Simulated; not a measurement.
**ScCu(100) (Pm-3m bulk, slab 9 Å thick): simulated STM**

The task: relax ScCu(100) (Pm-3m bulk, slab 9 Å thick) and compute the vacuum tail of its states by energy, as an STM tip samples it.

Method: DFT LDA, scalar-relativistic, plane waves, PAW.

### Step 1. The starting structure

The structure is tetragonal, space group P4/mmm (No. 123). Conventional cell: a = 3.256 Å, b = 3.256 Å, c = 29.768 Å, α = 90.00°, β = 90.00°, γ = 90.00°. Cu (site symmetry 4mm) is surrounded by 4 Sc at 2.82 Å. Sc (site symmetry 4mm) has 8 Cu at 2.82 Å as nearest neighbours. Around Cu (site symmetry 4mm) lie 8 Sc at 2.82 Å. Around Sc (site symmetry 4/mmm) lie 8 Cu at 2.82 Å.

As a file:

```
CELL_PARAMETERS angstrom
3.25600 0.00000 0.00000
0.00000 3.25600 0.00000
0.00000 0.00000 29.76800
ATOMIC_POSITIONS crystal
Cu 0.00000 0.00000 0.33593
Sc 0.50000 0.50000 0.39062
Cu 0.00000 0.00000 0.44531
Sc 0.50000 0.50000 0.50000
Cu 0.00000 0.00000 0.55469
Sc 0.50000 0.50000 0.60938
Cu 0.00000 0.00000 0.66407
```

Slab cut from the bulk at the bulk's listed lattice constants, lower half held.

### Step 2. Relaxing the atoms

Contents of input.yaml:

```yaml
crystal:
  lattice:
    - [3.256, 0.0, 0.0]
    - [0.0, 3.256, 0.0]
    - [0.0, 0.0, 29.7679998978]
  atoms:
    - { symbol: Cu, position: [0.0, 0.0, 0.3359312024] }
    - { symbol: Sc, position: [0.5, 0.5, 0.3906208047] }
    - { symbol: Cu, position: [0.0, 0.0, 0.4453103977] }
    - { symbol: Sc, position: [0.5, 0.5, 0.5] }
    - { symbol: Cu, position: [0.0, 0.0, 0.5546896023] }
    - { symbol: Sc, position: [0.5, 0.5, 0.6093791953] }
    - { symbol: Cu, position: [0.0, 0.0, 0.6640687976] }
basis:
  ecutwfc: 420.0
  fft_grid_basis: typed
kpoints:
  mp_grid: { grid: [8, 8, 1] }
hamiltonian:
  xc: lda
  pseudopotentials: { kind: paw }
scf:
  occupations: { method: gaussian, width: 0.1 }
output:
  forces: true
  eigenvalues: true
efield:
  axis: 3
  dipole_correction: true
  ramp_width: 0.04
relax:
  adjacent_minimum: "off"
  f_tol: 0.04
  max_steps: 40
  constraints: [{ sites: [0, 1, 2] }]
```

Command:

```
$ dft run input.yaml --threads 1 --pin off --max-ram 2211MiB --backend cpu --events-out ev --progress --plain --runs-dir out
```

The log of the run (excerpt; [...] marks lines left out):

```text
Warning: RAYON_NUM_THREADS=1 ignored (pool sized by the plan → 1); use --threads N
[...]
Pseudopotentials: kind: paw
Pseudopotential: Cu, paw, valence charge 19, recommended cutoff 420 eV (normal), Cu.paw
Pseudopotential: Sc, paw, valence charge 11, recommended cutoff 420 eV (normal), Sc.paw
Functional definition: SPW92
[...]
Crystal: 7 atoms, lattice volume = 315.587 Å³
Basis set: ecut = 420 eV, 6259 PW (Γ)
Bands: 66, of which v1, the nominal top of the filled ones, is band 55 counted from 1 (54 counted from 0)
Symmetry: 8 space group operations
k-points: 15 of 64
[...]
SCF iter   1: F=—  HF=-32488.637790 eV  |F-HF|=—  |Δ(HF+E_count)|=         —  Δρ=8.35e-3  dr2=3.48e-1  ethr=1.77e-3  p=0.000 e·Å  D=1.54e-14 V/Å  ΔV_dip=-0.00 eV  dr2_dipole=1.18e-7  V_vac-E_F(+/−)=4.39/4.39 eV  ⟨swp⟩=7.1  Hψ=3754  notcnv=0
[...]
relax step   1: F+E_penalty+E_count = -32488.61222251 eV  Δ(F+E_penalty+E_count) = +0.000e0 eV  max|allowed force component| = 7.752e-1 eV/Å  Δτ_max = 0.0000 Å  (7 SCF iters, dr2 threshold 4.00e-5 eV, accepted)
[...]
relax step   4: F+E_penalty+E_count = -32488.81376804 eV  Δ(F+E_penalty+E_count) = -2.913e-2 eV  max|allowed force component| = 5.053e-2 eV/Å  Δτ_max = 0.1731 Å  (11 SCF iters, dr2 threshold 9.69e-6 eV, accepted)
[...]
relax step   5: F+E_penalty+E_count = -32488.81590706 eV  Δ(F+E_penalty+E_count) = -2.139e-3 eV  max|allowed force component| = 1.374e-2 eV/Å  Δτ_max = 0.0541 Å  (13 SCF iters, accepted)
SCF converged after 13 iterations
Free energy (F): -32488.815907 eV
[...]
E sigma→0 (E₀):  -32488.794751 eV
Entropy (-TS):   -0.042312 eV (-6.045 meV/atom)
Fermi energy:    1.826652 eV
Dipole field:    D = -0.008894 V/Å  (p = -0.015512 e·Å, saw-weighted, corrected)
Work function:   Φ+ = 4.6958 eV   Φ− = 4.4310 eV
Levels:          The Fermi level and band energies are counted from a zero that moves with the ramp; work functions are not
[...]
--- Forces (eV/Å), atoms counted from 1 ---
  atom   1  Cu     0.00000000     0.00000000     0.78113933
  atom   2  Sc    -0.00000000     0.00000000    -0.71696609
  atom   3  Cu    -0.00000000     0.00000000    -0.05556926
  atom   4  Sc    -0.00000000     0.00000000    -0.01069289
  atom   5  Cu    -0.00000000    -0.00000000    -0.00657268
  atom   6  Sc     0.00000000    -0.00000000     0.01373879
  atom   7  Cu    -0.00000000    -0.00000000    -0.00507051
[...]
--- Band table (eV; the first three rows and the last of 15) ---
[...]
--- Relaxed structure (5 steps of the walk, 5 accepted, 0 SCFs on fresh bases) ---
  F+E_penalty+E_count = -32488.81590706 eV   max|allowed force component| = 1.374e-2 eV/Å
  atoms:
    - { symbol: Cu, position: [0.0, 0.0, 0.3359312024] }
    - { symbol: Sc, position: [0.49999999999999994, 0.49999999999999994, 0.3906208047] }
    - { symbol: Cu, position: [0.0, 0.0, 0.4453103977000001] }
    - { symbol: Sc, position: [0.49999999999999994, 0.49999999999999994, 0.4948252761312942] }
    - { symbol: Cu, position: [-1.7549588605400206e-17, 8.281025559404577e-34, 0.5448096828814476] }
    - { symbol: Sc, position: [0.49999999999999994, 0.49999999999999994, 0.5987474070606112] }
    - { symbol: Cu, position: [-3.7063031927392704e-17, 1.8928058421496175e-33, 0.6432033643933662] }
```

It took 5.7 min on 1 thread of Arm Neoverse N1, shared host; peak memory 0.57 GiB.

Step by step:

```
step  energy from step 1 (eV/cell)  largest force component (eV/Å)
   1                        0.0000                          0.7752
   2                       -0.1162                          0.3587
   3                       -0.1724                          0.2127
   4                       -0.2015                          0.0505
   5                       -0.2037                          0.0137
```

Step 1 is the start.

A dipole layer in the vacuum cancels the field that periodic copies would set up if the slab's two faces differ.

Atoms 1, 2, 3, counted from 1, stay fixed.

Read from this run: work function 4.70 eV (top face), 4.43 eV (bottom face); dipole along +c -0.016 e·Å per cell.

### Step 3. Densities by energy window

The windows are in eV from the zero of bias; a denser mesh resolves them.

Contents of input.yaml:

```yaml
crystal:
  lattice:
    - [3.256, 0.0, 0.0]
    - [0.0, 3.256, 0.0]
    - [0.0, 0.0, 29.7679998978]
  atoms:
    - { symbol: Cu, position: [0.0, 0.0, 0.3359312024] }
    - { symbol: Sc, position: [0.5, 0.5, 0.3906208047] }
    - { symbol: Cu, position: [0.0, 0.0, 0.4453103977] }
    - { symbol: Sc, position: [0.5, 0.5, 0.4948252761] }
    - { symbol: Cu, position: [0.0, 0.0, 0.5448096829] }
    - { symbol: Sc, position: [0.5, 0.5, 0.5987474071] }
    - { symbol: Cu, position: [0.0, 0.0, 0.6432033644] }
basis:
  ecutwfc: 420.0
  fft_grid_basis: typed
kpoints:
  mp_grid: { grid: [15, 15, 1] }
hamiltonian:
  xc: lda
  pseudopotentials: { kind: paw }
scf:
  occupations: { method: gaussian, width: 0.1 }
output:
  forces: true
  eigenvalues: true
  band_densities:
    - { e_range: [-2.0, -1.0] }
    - { e_range: [-1.0, -0.5] }
    - { e_range: [-0.5, -0.25] }
    - { e_range: [-0.25, 0.0] }
    - { e_range: [0.0, 0.25] }
    - { e_range: [0.25, 0.5] }
    - { e_range: [0.5, 1.0] }
    - { e_range: [1.0, 1.5] }
  band_residual_tolerance: 1.0e-05
  write_potential: true
  elf: true
  write_density: true
  volumetric_format: npy
efield:
  axis: 3
  dipole_correction: true
  ramp_width: 0.04
checkpoint:
  read: start.run
  write: ck
  compress: false
  write_wavefunctions: false
  write_every: 100000
```

Command:

```
$ dft run input.yaml --threads 1 --pin off --max-ram 2211MiB --backend cpu --events-out ev --progress --plain --runs-dir out
```

The log of the run:

```text
Warning: RAYON_NUM_THREADS=1 ignored (pool sized by the plan → 1); use --threads N
Engine: dft, aarch64-unknown-linux-gnu
[... 4 set-up lines as earlier in the session ...]
  exchange = slater_x
  correlation = pw_c
Crystal: 7 atoms, lattice volume = 315.587 Å³
Basis set: ecut = 420 eV, 6259 PW (Γ)
Bands: 66, of which v1, the nominal top of the filled ones, is band 55 counted from 1 (54 counted from 0)
[... 1 set-up line as earlier in the session ...]
Space group: P4mm (ITA 99), of the structure as read, at distance tolerance 6.8e-5 Å
k-points: 36 of 225
Non-local potential: Cu, projectors of the file, l = 0: 3, l = 1: 2, l = 2: 3, l = 3: 1
Non-local potential: Sc, projectors of the file, l = 0: 3, l = 1: 2, l = 2: 3, l = 3: 1
PAW form: soft (Blöchl's): semilocal exchange-correlation on the pseudo side does not see the compensation charge
PAW frozen core: Cu, regenerated for the run's functional, and the local potential with it (the file was generated under x = pbe(κ = 0.804, μ = 0.2195149727645171), c = pbe(β = 0.06672455060314922))
PAW frozen core: Sc, regenerated for the run's functional, and the local potential with it (the file was generated under x = pbe(κ = 0.804, μ = 0.2195149727645171), c = pbe(β = 0.06672455060314922))
PAW one-centre angular grid: Cu, 590 points (default); XC on 64 Gauss nodes
PAW one-centre angular grid: Sc, 590 points (default); XC on 64 Gauss nodes
Initial density: read from a saved state, or passed on in memory by an earlier SCF of this step, an earlier step, the calling program or the single point that the run made first
Stability of the state it starts from, as read at its close in the unpolarized treatment: not read negative (Ritz values of 1 − χ₀K, real part plus size of imaginary part, from 1.1 to 1.3, by its mixing steps under the symmetry group of the SCF that read it)
Initial wavefunctions: pseudopotential atomic-orbital guess
Functional: x = slater, c = lda
iter 1 solved again at ethr=3.35e-5 eV; its pass at ethr=3.10e-3 eV (dr2=3.65e-2 eV) is discarded
SCF iter   1: F=—  HF=-32488.806350 eV  |F-HF|=—  |Δ(HF+E_count)|=         —  Δρ=1.01e-3  dr2=8.23e-2  ethr=3.35e-5  p=-0.016 e·Å  D=-8.90e-3 V/Å  ΔV_dip=0.26 eV  dr2_dipole=2.49e-2  V_vac-E_F(+/−)=4.74/4.48 eV  ⟨swp⟩=2.4  Hψ=13582  notcnv=0
efield: sawtooth ramp at fractional position 0.9800 (handed on by an earlier solve), width 0.0400; the density the first Hamiltonian is built on has a dipole p = -0.016 e·Å; the dipole correction subtracts the counter field D = -8.90e-3 V/Å, which shifts the + side's vacuum level by +0.26 eV against the − side's; the planar-averaged density in the ramp window peaks in size at 9.2e-6 e/Å³
eigensolver tolerance schedule calibrated: the retry pair's looser diagonalisation under-reported the residual by θ = 0.56 (0.28/decade); ethr = c·dr2/N_el runs at the constant in force after the calibration composes with the one it found (an armed cap, an earlier calibration), c = 1.2e-2
preconditioner: auto → LDOS  [metal: Δε(μ)=0.009 eV  Ē_g=4.580 eV  σ=0.100 eV  W_gap=0.05  n_scr=64 (ndim 8)  ℏωp=15.2 eV  f_vac=0.594  D(μ)=7.43/eV (n_scr^D=46)  β→1.0]
SCF iter   2: F=—  HF=-32488.804721 eV  |F-HF|=—  |Δ(HF+E_count)|=   1.63e-3  Δρ=7.65e-4  dr2=1.57e-3  ethr=9.42e-6  p=-0.017 e·Å  D=-9.60e-3 V/Å  ΔV_dip=0.29 eV  dr2_dipole=1.79e-5  V_vac-E_F(+/−)=4.73/4.44 eV  ⟨swp⟩=2.0  Hψ=2868  notcnv=0
SCF iter   3: F=—  HF=-32488.805350 eV  |F-HF|=—  |Δ(HF+E_count)|=   6.28e-4  Δρ=1.44e-3  dr2=4.06e-3  ethr=1.80e-7  p=-0.016 e·Å  D=-9.39e-3 V/Å  ΔV_dip=0.28 eV  dr2_dipole=2.22e-5  V_vac-E_F(+/−)=4.73/4.45 eV  ⟨swp⟩=3.0  Hψ=5035  notcnv=0  recentre
SCF iter   4: F=—  HF=-32488.804619 eV  |F-HF|=—  |Δ(HF+E_count)|=   7.31e-4  Δρ=1.48e-4  dr2=1.33e-4  ethr=1.80e-7  p=-0.017 e·Å  D=-9.51e-3 V/Å  ΔV_dip=0.28 eV  dr2_dipole=1.68e-6  V_vac-E_F(+/−)=4.72/4.44 eV  ⟨swp⟩=3.0  Hψ=4582  notcnv=0
SCF iter   5: F=—  HF=-32488.804569 eV  |F-HF|=—  |Δ(HF+E_count)|=   5.01e-5  Δρ=5.39e-5  dr2=1.32e-5  ethr=1.52e-8  p=-0.016 e·Å  D=-9.46e-3 V/Å  ΔV_dip=0.28 eV  dr2_dipole=1.12e-6  V_vac-E_F(+/−)=4.72/4.44 eV  ⟨swp⟩=2.3  Hψ=4269  notcnv=0
SCF iter   6: F=—  HF=-32488.804570 eV  |F-HF|=—  |Δ(HF+E_count)|=   1.64e-6  Δρ=4.61e-5  dr2=6.43e-6  ethr=1.51e-9  p=-0.016 e·Å  D=-9.43e-3 V/Å  ΔV_dip=0.28 eV  dr2_dipole=6.24e-7  V_vac-E_F(+/−)=4.72/4.44 eV  ⟨swp⟩=3.0  Hψ=4981  notcnv=0
SCF iter   7: F=—  HF=-32488.804571 eV  |F-HF|=—  |Δ(HF+E_count)|=   9.32e-8  Δρ=1.45e-5  dr2=1.02e-6  ethr=7.35e-10  p=-0.016 e·Å  D=-9.42e-3 V/Å  ΔV_dip=0.28 eV  dr2_dipole=8.47e-8  V_vac-E_F(+/−)=4.72/4.44 eV  ⟨swp⟩=2.5  Hψ=4316  notcnv=0
SCF iter   8: F=—  HF=-32488.804571 eV  |F-HF|=—  |Δ(HF+E_count)|=   4.29e-7  Δρ=1.04e-5  dr2=3.65e-7  ethr=1.17e-10  p=-0.016 e·Å  D=-9.40e-3 V/Å  ΔV_dip=0.28 eV  dr2_dipole=2.90e-8  V_vac-E_F(+/−)=4.72/4.44 eV  ⟨swp⟩=2.5  Hψ=4430  notcnv=0
SCF iter   9: F=-32488.804571 eV  HF=-32488.804571 eV  |F-HF|=4.39e-8  |Δ(HF+E_count)|=   5.58e-9  Δρ=1.92e-6  dr2=3.63e-8  ethr=1.14e-11  p=-0.016 e·Å  D=-9.39e-3 V/Å  ΔV_dip=0.28 eV  dr2_dipole=1.68e-11  V_vac-E_F(+/−)=4.72/4.44 eV  ⟨swp⟩=13.4  Hψ=18714  notcnv=0
SCF 1 converged in 9 iterations: F = -32488.804571 eV  dr2 = 3.63e-8
NSCF: frozen V_eff on 29 k-points
efield: sawtooth ramp at fractional position 0.9800 (kept from the solve that this one continues, or follows in the run), width 0.0400; the density the first Hamiltonian is built on has a dipole p = -0.016 e·Å; the dipole correction subtracts the counter field D = -9.39e-3 V/Å, which shifts the + side's vacuum level by +0.28 eV against the − side's; the planar-averaged density in the ramp window peaks in size at 9.2e-6 e/Å³
WARN: The output density's exchange-correlation potential varies sharply where the density is thin. Do not read a vacuum level from v_tot or v_xc, or from such a field of the output density. On a cell that repeats whose density bears no net charge and no dipole along the vacuum's axis use v_es (v_loc + v_h of the components); under efield.dipole_correction with no amplitude use v_es + v_field, which holds any external_charges[].barrier, or the levels of the report's work_function block, which leave it out; under a non-zero efield.amplitude the vacuum is tilted and has no level; on a cell that repeats and bears such a dipole with no correction it is tilted too, and efield.dipole_correction with no amplitude gives each side of its ramp a level where efield: is served; in a cell that repeats whose density bears a net charge (total_charge, or a fill off its count) it is curved and has none; of a slab under crystal.periodic whose density bears no net charge use v_es, which has a level on each side, short of where the two are joined; of another it falls or rises all the way out and has none; of a slab beside external_charges read slab_vacuum_level instead, which it has where they leave it neutral. The grid or the basis barely resolves most such structure, and the values can differ between equally converged runs; as a rule a tighter scf.convergence.dr2_threshold does not remove it. Where the density itself ripples (under the LDA too) a higher basis.ecutwfc lessens it. The files hold the spikes' plane waves up to the density's cutoff. Files: v_tot_of_output_density and the like, and their columns of v_z.tsv (output.write_potential); v_xc_of_output_density and the like, and their columns of v_comp_z.tsv (output.write_potential_components). Measured: with its Gaussian average of σ = 0.25 Å subtracted twice, the exchange-correlation potential is over 0.1 eV at 110 of the grid points where the equally averaged density (valence and model cores) is under 1e-3 e/Å³, and 0.310 eV at the most among them, at an averaged density of 1.7e-5 e/Å³. The input density's (outcome.potential() and, of a run that writes arrays, v_tot and v_xc) is over 0.1 eV, so measured, at 180 points of its own thin density, 0.313 eV at the most. See output.write_potential in the manual, Limitations
SCF converged after 9 iterations
Free energy (F): -32488.804571 eV
Harris-Foulkes:  -32488.804571 eV  (|F-HF|=4.39e-8)
Internal energy: -32488.766334 eV  (E = F + TS)
E sigma→0 (E₀):  -32488.785452 eV
Entropy (-TS):   -0.038237 eV (-5.462 meV/atom)
Fermi energy:    1.798518 eV
Dipole field:    D = -0.009389 V/Å  (p = -0.016374 e·Å, saw-weighted, corrected)
Work function:   Φ+ = 4.7177 eV   Φ− = 4.4382 eV
Levels:          The Fermi level and band energies are counted from a zero that moves with the ramp; work functions are not
--- Per-component energies (eV) ---
  E_band       = -3335.865774
  E_kinetic    = 1985.452275
  E_local      = -221619.938381  (includes V_loc(G=0)·N_el)
  E_nonlocal   = 1827.577303
  E_hartree    = 108734.175728
  E_xc         = -663.661871
  E_vxc        = -845.118233  (∫ρ·V_xc dr)
  E_paw        = -9098.471478  (= ΣΔE_a)
  E_vpaw       = -2151.956958  (= ΣTr[D̂ρ^β])
  E_aug_tail   = 0.000799  (compensation charges beyond the density's cutoff)
  E_efield     = 0.000077  (sawtooth field / dipole correction)
  E_vefield    = -0.211702  (∫n·V_field dr)
  E_ewald      = 86343.385806
  E_core_change = 2.713409  (= ΣΔE_core)
  E_smearing   = -0.038237  (= −TS)
  E_closure    = 0.000000  (closes the sum)
  Σ components = -32488.804571   (vs F -32488.804571, Δ=0.00e0)
--- Forces (eV/Å), atoms counted from 1 ---
  atom   1  Cu     0.00000000     0.00000000     0.74949335
  atom   2  Sc    -0.00000000     0.00000000    -0.65327247
  atom   3  Cu    -0.00000000     0.00000000    -0.06058009
  atom   4  Sc     0.00000000     0.00000000     0.01045915
  atom   5  Cu    -0.00000000    -0.00000000    -0.02522072
  atom   6  Sc    -0.00000000    -0.00000000    -0.01655187
  atom   7  Cu    -0.00000000    -0.00000000    -0.00430832
  max |Σ_I F_I| component: 1.90e-5 eV/Å
--- Band table (eV; the first three rows and the last of 36) ---
  k-point 0: bands = ["-110.5132", "-110.4958", "-110.1918", "-109.8533", "-68.3158", "-68.3158", "-68.3079", "-68.3028", "-68.3028", "-68.2839", "-68.0427", "-68.0427", "-67.9425", "-67.6870", "-67.6870", "-67.6543", "-47.5482", "-47.2765", "-47.1741", "-26.4845", "-26.3449", "-26.3449", "-26.2738", "-26.0931", "-26.0931", "-26.0744", "-25.9745", "-25.9745", "-5.2622", "-4.3596", "-3.1695", "-2.3653", "-2.2444", "-2.1658", "-1.9871", "-1.7238", "-1.7151", "-1.4861", "-1.4861", "-1.4027", "-1.3966", "-1.3493", "-1.3493", "-1.3121", "-1.3112", "-1.1039", "-1.0414", "-1.0414", "-0.7564", "-0.7564", "-0.6596", "-0.2506", "0.4864", "1.7066", "2.0470", "2.1326", "2.3012", "2.4059", "3.1941", "3.1941", "3.8138", "3.8138", "4.4703", "4.6802", "4.6802", "4.7252"]
  k-point 1: bands = ["-110.5131", "-110.4958", "-110.1918", "-109.8533", "-68.3159", "-68.3158", "-68.3079", "-68.3029", "-68.3028", "-68.2839", "-68.0428", "-68.0426", "-67.9425", "-67.6871", "-67.6870", "-67.6542", "-47.5472", "-47.2755", "-47.1731", "-26.4832", "-26.3551", "-26.3440", "-26.2724", "-26.1039", "-26.0922", "-26.0733", "-25.9851", "-25.9735", "-5.1903", "-4.2937", "-3.1158", "-2.3413", "-2.2250", "-2.1502", "-1.9746", "-1.7233", "-1.6969", "-1.5334", "-1.5003", "-1.4061", "-1.3642", "-1.3586", "-1.3314", "-1.3164", "-1.2986", "-1.1143", "-1.0524", "-1.0424", "-0.7698", "-0.7568", "-0.6699", "-0.2420", "0.5415", "1.7353", "2.0770", "2.1367", "2.3307", "2.4038", "3.1573", "3.2399", "3.7097", "3.8301", "4.5280", "4.5950", "4.5971", "4.7157"]
  k-point 2: bands = ["-110.5131", "-110.4958", "-110.1918", "-109.8533", "-68.3162", "-68.3158", "-68.3079", "-68.3032", "-68.3028", "-68.2839", "-68.0431", "-68.0426", "-67.9425", "-67.6874", "-67.6869", "-67.6542", "-47.5445", "-47.2727", "-47.1703", "-26.4793", "-26.3837", "-26.3415", "-26.2683", "-26.1343", "-26.0896", "-26.0704", "-26.0150", "-25.9708", "-4.9779", "-4.1008", "-2.9641", "-2.2864", "-2.1723", "-2.1042", "-1.9374", "-1.7408", "-1.6285", "-1.5743", "-1.5362", "-1.4210", "-1.4049", "-1.3736", "-1.3301", "-1.2666", "-1.2214", "-1.1407", "-1.0812", "-1.0455", "-0.8038", "-0.7581", "-0.6982", "-0.2196", "0.7035", "1.8233", "2.1390", "2.1492", "2.3680", "2.4189", "3.0588", "3.3676", "3.4882", "3.8711", "4.2954", "4.4279", "4.5438", "4.7337"]
  k-point 35: bands = ["-110.5130", "-110.4956", "-110.1916", "-109.8531", "-68.3181", "-68.3181", "-68.3075", "-68.3051", "-68.3051", "-68.2835", "-68.0449", "-68.0449", "-67.9421", "-67.6892", "-67.6892", "-67.6539", "-47.5054", "-47.2320", "-47.1300", "-26.5423", "-26.5421", "-26.4282", "-26.3001", "-26.2997", "-26.2153", "-26.1797", "-26.1794", "-26.0287", "-2.5570", "-2.1991", "-1.9288", "-1.8458", "-1.8334", "-1.8297", "-1.6552", "-1.6536", "-1.5785", "-1.3087", "-1.3083", "-1.2715", "-1.0919", "-1.0917", "-1.0455", "-1.0412", "-1.0294", "-0.8283", "-0.7843", "-0.4601", "-0.3012", "-0.1430", "0.1883", "0.4193", "0.4346", "1.0299", "1.0681", "2.2293", "2.3286", "2.4274", "2.6182", "2.9159", "3.8320", "4.8971", "5.1935", "5.2050", "5.3438", "5.4766"]
--- Band densities, each state counted as filled ---
  window                                       electrons  max residual (eV)  cut levels
  e_range: [-2, -1]                             3.635556             3.4e-9           0
  e_range: [-1, -0.5]                           1.351111             3.5e-9           0
  e_range: [-0.5, -0.25]                        0.746667             3.2e-9           0
  e_range: [-0.25, 0]                           1.537778             3.9e-9           0
  e_range: [0, 0.25]                            1.715556             4.3e-6           0
  e_range: [0.25, 0.5]                          2.746667             3.3e-6           0
  e_range: [0.5, 1]                             3.893333             3.5e-6           0
  e_range: [1, 1.5]                             2.542222             4.6e-6           0
```

Run time: 5.6 min. Hardware: 1 thread of Arm Neoverse N1, shared host; peak memory 0.86 GiB.

This gives work function 4.72 eV (top face), 4.44 eV (bottom face); dipole along +c -0.016 e·Å per cell.

band_densities.tsv:

```
# window	n_electrons	max_residual_ev	n_cut_levels
# fermi_ev = 1.798518
# range_zeros_ev = 1.798518
# range_zeros_ev: from where a range's energies are measured, in spin up and in spin down where the run solves two channels
e_range_-2_-1	3.635556	3.354e-9	0
e_range_-1_-0.5	1.351111	3.484e-9	0
e_range_-0.5_-0.25	0.746667	3.194e-9	0
e_range_-0.25_0	1.537778	3.893e-9	0
e_range_0_0.25	1.715556	4.252e-6	0
e_range_0.25_0.5	2.746667	3.314e-6	0
e_range_0.5_1	3.893333	3.472e-6	0
e_range_1_1.5	2.542222	4.553e-6	0
```

(Part 1 of 2 ends here.)
